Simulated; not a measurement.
# C10H10Cl2W: one molecule under many settings, part 2 of 2

Gaussian basis; the settings change from run to run. Earlier steps stand in the parts before.

### Step 6. wB97X/def2-SVP

Set apart from the defaults: relativity set to none.

in.yaml

```yaml
crystal:
  periodic: [false, false, false]
  atoms:
    - {symbol: Cl, position_ang: [0.116603, 0.573653, -2.721714]}
    - {symbol: W, position_ang: [0.140101, -0.139062, -0.386295]}
    - {symbol: Cl, position_ang: [1.354709, -2.033874, -1.333562]}
    - {symbol: C, position_ang: [-2.027328, -0.728782, -1.173076]}
    - {symbol: C, position_ang: [-2.078254, 0.327227, -0.222961]}
    - {symbol: C, position_ang: [-1.597368, -0.220208, 1.011159]}
    - {symbol: C, position_ang: [-1.176478, -1.571935, 0.788239]}
    - {symbol: C, position_ang: [-1.486966, -1.866765, -0.567193]}
    - {symbol: C, position_ang: [0.802833, 1.942442, 0.241687]}
    - {symbol: C, position_ang: [1.889156, 1.467833, -0.542494]}
    - {symbol: C, position_ang: [2.429990, 0.329476, 0.062257]}
    - {symbol: C, position_ang: [1.705483, 0.042738, 1.251216]}
    - {symbol: C, position_ang: [0.728220, 1.082391, 1.385739]}
    - {symbol: H, position_ang: [-2.262491, -0.635946, -2.220020]}
    - {symbol: H, position_ang: [-2.501905, 1.305126, -0.383325]}
    - {symbol: H, position_ang: [-1.640579, 0.268474, 1.967532]}
    - {symbol: H, position_ang: [-0.804043, -2.269800, 1.520191]}
    - {symbol: H, position_ang: [-1.242701, -2.783793, -1.076524]}
    - {symbol: H, position_ang: [0.231349, 2.837607, 0.058416]}
    - {symbol: H, position_ang: [2.178327, 1.855590, -1.504813]}
    - {symbol: H, position_ang: [3.199126, -0.292860, -0.363376]}
    - {symbol: H, position_ang: [1.930929, -0.738233, 1.958838]}
    - {symbol: H, position_ang: [0.111296, 1.248681, 2.250089]}
basis:
  gaussian: {orbitals: def2-SVP}
hamiltonian: {xc: {name: wB97X}, pseudopotentials: {relativity: none}}
```

On the command line:

```sh
$ dft run in.yaml --threads 11 --pin off --events-out ev --progress --plain --max-ram 166912MiB --backend cpu
```

The program printed, shortened:

```text
Functional definition: wB97X
  name "wB97X"
  cite "Chai & Head-Gordon, J. Chem. Phys. 128, 084106 (2008) doi:10.1063/1.2834918"
  cite "Becke, J. Chem. Phys. 107, 8554 (1997) doi:10.1063/1.475007"
[...]
  # The coefficients of nought are those of the uniform gas.
[...]
      + exact_x_lr(omega)
[...]
      + integral(e_c_pw_opposite_spin*poly(b97_u_opposite, 1, cos1, cos2, cos3, cos4))
2894 factors; their error is unknown
638 factors; integrals over basis functions are off by at most 3.2e-6 eV
[...]
mean field -37388.76139528 eV, -1374.0116382638 hartree, gradient 4.3e-5 eV, S^2 0.000000; 0 other end points of the search recorded, 0 dependent functions left out
reference -37388.76133290 eV, -1374.0116359714 hartree; 59, 59 occupied and 199, 199 virtual orbitals, 2894 factors
Total energy: -37388.76133290 eV, -1374.0116359714 hartree
```

Wall time 8 s (11 threads of AMD EPYC 7R13, shared host); peak memory 1.6 GiB.

### Step 7. revPBE/def2-TZVPD

Set apart from the defaults: charge -1, multiplicity 2, atoms shaken by 0.08 Å, D3(BJ) dispersion, high accuracy.

in.yaml

```yaml
crystal:
  periodic: [false, false, false]
  atoms:
    - {symbol: Cl, position_ang: [0.194086, 0.740517, -2.646176]}
    - {symbol: W, position_ang: [0.120489, -0.131995, -0.396879]}
    - {symbol: Cl, position_ang: [1.384109, -2.089450, -1.279305]}
    - {symbol: C, position_ang: [-1.984250, -0.903851, -1.108122]}
    - {symbol: C, position_ang: [-2.072369, 0.474667, -0.164755]}
    - {symbol: C, position_ang: [-1.557964, -0.229812, 1.076703]}
    - {symbol: C, position_ang: [-1.164867, -1.578811, 0.801814]}
    - {symbol: C, position_ang: [-1.621151, -1.868902, -0.614534]}
    - {symbol: C, position_ang: [0.793289, 1.867240, 0.173763]}
    - {symbol: C, position_ang: [1.962149, 1.388593, -0.652895]}
    - {symbol: C, position_ang: [2.448081, 0.376349, 0.217027]}
    - {symbol: C, position_ang: [1.635166, -0.021911, 1.265569]}
    - {symbol: C, position_ang: [0.704529, 1.097716, 1.474238]}
    - {symbol: H, position_ang: [-2.151827, -0.589647, -2.343300]}
    - {symbol: H, position_ang: [-2.393062, 1.358455, -0.428460]}
    - {symbol: H, position_ang: [-1.528684, 0.283296, 1.899373]}
    - {symbol: H, position_ang: [-0.801689, -2.349008, 1.466905]}
    - {symbol: H, position_ang: [-1.277082, -2.818176, -1.037117]}
    - {symbol: H, position_ang: [0.312902, 2.732620, -0.014530]}
    - {symbol: H, position_ang: [2.090105, 1.653464, -1.459482]}
    - {symbol: H, position_ang: [3.357868, -0.185850, -0.509112]}
    - {symbol: H, position_ang: [1.846283, -0.614146, 1.948442]}
    - {symbol: H, position_ang: [0.107609, 1.199354, 2.320017]}
basis:
  gaussian: {orbitals: def2-TZVPD}
total_charge: -1
magnetization: {spin_polarized: true, initial_magnetization: 1}
hamiltonian: {xc: {name: revPBE}, dispersion: d3bj}
accuracy: high
output: {forces: true}
```

On the command line:

```sh
$ dft run in.yaml --threads 11 --pin off --events-out ev --progress --plain --max-ram 166912MiB --backend cuda --devices 0, --max-vram 75GiB
```

The program printed, shortened:

```text
Functional definition: revPBE
  name "revPBE"
  cite "Zhang & Yang, Phys. Rev. Lett. 80, 890 (1998) doi:10.1103/PhysRevLett.80.890"
  cite "Perdew, Burke & Ernzerhof, Phys. Rev. Lett. 77, 3865 (1996) doi:10.1103/PhysRevLett.77.3865"
[...]
9663 factors; integrals over basis functions are off by at most 7.4e-8 eV
[...]
mean field -37398.35533556 eV, -1374.3642090661 hartree, gradient 2.4e-8 eV, S^2 0.754678; 8 other end points of the search recorded, 0 dependent functions left out
[...]
reference -37398.35534314 eV, -1374.3642093445 hartree; 60, 59 occupied and 535, 536 virtual orbitals, 9663 factors
Total energy: -37400.69967816 eV, -1374.4503620677 hartree
Atom 0 at     0.194086     0.740517    -2.646176 Å, force    -0.515437    -0.030127    -1.104592 eV/Å
Atom 1 at     0.120489    -0.131995    -0.396879 Å, force    -0.363291     1.912709     2.188948 eV/Å
[...]
Atom 13 at    -2.151827    -0.589647    -2.343300 Å, force     0.276669    -1.363737     3.420838 eV/Å
Atom 14 at    -2.393062     1.358455    -0.428460 Å, force    -1.859715     4.658085    -1.106889 eV/Å
Atom 15 at    -1.528684     0.283296     1.899373 Å, force     0.191817     2.370641     4.989279 eV/Å
Atom 16 at    -0.801689    -2.349008     1.466905 Å, force     0.057809     0.007422     0.302713 eV/Å
Atom 17 at    -1.277082    -2.818176    -1.037117 Å, force    -0.383964     0.183557    -0.098988 eV/Å
Atom 18 at     0.312902     2.732620    -0.014530 Å, force    -1.936438     2.956544    -0.593645 eV/Å
Atom 19 at     2.090105     1.653464    -1.459482 Å, force     3.219925     4.653045   -14.547035 eV/Å
Atom 20 at     3.357868    -0.185850    -0.509112 Å, force    -2.268342     0.624350     3.043002 eV/Å
Atom 21 at     1.846283    -0.614146     1.948442 Å, force     2.013189    -5.932302     6.131053 eV/Å
Atom 22 at     0.107609     1.199354     2.320017 Å, force    -1.090342     0.625096     1.274786 eV/Å
Dipole moment:    -0.437541     0.387642     0.763561 e Å
```

Wall time 18 s (1 × H100 with 11 threads of AMD EPYC 7R13, shared host); peak host memory 2.6 GiB.

Largest force 26.094 eV/Å, ⟨S²⟩ 0.755.

### Step 8. rPW86-PBE/ANO-RCC-VTZP

This run has rVV10 dispersion, relativity set to none.

in.yaml

```yaml
crystal:
  periodic: [false, false, false]
  atoms:
    - {symbol: Cl, position_ang: [0.116603, 0.573653, -2.721714]}
    - {symbol: W, position_ang: [0.140101, -0.139062, -0.386295]}
    - {symbol: Cl, position_ang: [1.354709, -2.033874, -1.333562]}
    - {symbol: C, position_ang: [-2.027328, -0.728782, -1.173076]}
    - {symbol: C, position_ang: [-2.078254, 0.327227, -0.222961]}
    - {symbol: C, position_ang: [-1.597368, -0.220208, 1.011159]}
    - {symbol: C, position_ang: [-1.176478, -1.571935, 0.788239]}
    - {symbol: C, position_ang: [-1.486966, -1.866765, -0.567193]}
    - {symbol: C, position_ang: [0.802833, 1.942442, 0.241687]}
    - {symbol: C, position_ang: [1.889156, 1.467833, -0.542494]}
    - {symbol: C, position_ang: [2.429990, 0.329476, 0.062257]}
    - {symbol: C, position_ang: [1.705483, 0.042738, 1.251216]}
    - {symbol: C, position_ang: [0.728220, 1.082391, 1.385739]}
    - {symbol: H, position_ang: [-2.262491, -0.635946, -2.220020]}
    - {symbol: H, position_ang: [-2.501905, 1.305126, -0.383325]}
    - {symbol: H, position_ang: [-1.640579, 0.268474, 1.967532]}
    - {symbol: H, position_ang: [-0.804043, -2.269800, 1.520191]}
    - {symbol: H, position_ang: [-1.242701, -2.783793, -1.076524]}
    - {symbol: H, position_ang: [0.231349, 2.837607, 0.058416]}
    - {symbol: H, position_ang: [2.178327, 1.855590, -1.504813]}
    - {symbol: H, position_ang: [3.199126, -0.292860, -0.363376]}
    - {symbol: H, position_ang: [1.930929, -0.738233, 1.958838]}
    - {symbol: H, position_ang: [0.111296, 1.248681, 2.250089]}
basis:
  gaussian: {orbitals: ANO-RCC-VTZP}
hamiltonian: {xc: {name: rPW86-PBE}, dispersion: rvv10, pseudopotentials: {relativity: none}}
output: {forces: true}
```

Same command.

The program printed, shortened:

```text
Functional definition: rPW86-PBE+rVV10
  name "rPW86-PBE+rVV10"
  cite "Murray, Lee & Langreth, J. Chem. Theory Comput. 5, 2754 (2009) doi:10.1021/ct900365q"
  cite "Perdew, Burke & Ernzerhof, Phys. Rev. Lett. 77, 3865 (1996) doi:10.1103/PhysRevLett.77.3865"
  cite "Vydrov & Van Voorhis, J. Chem. Phys. 133, 244103 (2010) doi:10.1063/1.3521275"
  cite "Sabatini, Gorni & de Gironcoli, Phys. Rev. B 87, 041108(R) (2013) doi:10.1103/PhysRevB.87.041108"
  parent "pbe"
[...]
4300 factors; their error is unknown
[...]
a density is far from that of the atoms, so the factors are made again for it
4153 factors; integrals over basis functions are off by at most 1.1e-3 eV
mean field -403174.14251117 eV, -14816.3764560366 hartree, gradient 1.6e-5 eV, S^2 0.000000; 0 other end points of the search recorded, 0 dependent functions left out
[...]
WARN: the results are in doubt because the basis set is contracted for relativity, which is off
[...]
Atom 14 at    -2.501905     1.305126    -0.383325 Å, force     1.570022    -0.439132    -1.463388 eV/Å
Atom 15 at    -1.640579     0.268474     1.967532 Å, force     0.428554    -0.109679    -0.592067 eV/Å
Atom 16 at    -0.804043    -2.269800     1.520191 Å, force     1.312059     0.098964    -1.747270 eV/Å
Atom 17 at    -1.242701    -2.783793    -1.076524 Å, force     0.908925     1.067689     0.229253 eV/Å
Atom 18 at     0.231349     2.837607     0.058416 Å, force    -0.052553    -1.348036    -1.722904 eV/Å
Atom 19 at     2.178327     1.855590    -1.504813 Å, force    -1.073682    -0.905114     0.221308 eV/Å
Atom 20 at     3.199126    -0.292860    -0.363376 Å, force    -1.397551    -0.223083    -0.144090 eV/Å
Atom 21 at     1.930929    -0.738233     1.958838 Å, force    -0.311156    -0.811415    -2.009855 eV/Å
Atom 22 at     0.111296     1.248681     2.250089 Å, force     0.024324    -0.339924    -0.656222 eV/Å
Dipole moment:    -0.437347     0.434178     1.205347 e Å
In doubt: the basis set is contracted for relativity, which is off
```

Wall time 39 s (1 × H100 with 11 threads of AMD EPYC 7R13, shared host); peak host memory 2.4 GiB.

Largest force 77.713 eV/Å, dipole 6.50 D. The log holds a warning on this run.

### Step 9. The runs in one table

```csv
level,charge,multiplicity,geometry,functions,energy (eV),time
B2PLYP/x2c-TZVPPall,0,1,scaled,631,-438720.252,12 s
RPBE/x2c-TZVPPall,0,1,relaxed,631,-475027.277,4 s
RPA/def2-mTZVPP,0,1,relaxed,330,-37358.538,3.3 s
RPBE/def2-SVPD,0,1,shaken,369,-37397.560,2 s
wB97X/def2-SVP,0,1,relaxed,258,-37388.761,8 s
revPBE/def2-TZVPD,-1,2,shaken,595,-37400.700,18 s
rPW86-PBE/ANO-RCC-VTZP,0,1,relaxed,612,-403174.143,39 s
```

### Step 10. Outcome

This closing draws on all 2 parts.

```
                                         quantity                         value
                                             runs                             7
                                         quickest           RPBE/def2-SVPD, 2 s
                                          slowest  rPW86-PBE/ANO-RCC-VTZP, 39 s
spread of total energies, same state and geometry                   437668.7 eV
```

In words: Run time spans a factor of 20, from RPBE/def2-SVPD to rPW86-PBE/ANO-RCC-VTZP. The jobs differ in tasks and options as well as level. The totals spread over 437669 eV; they can't be compared across methods or bases. 
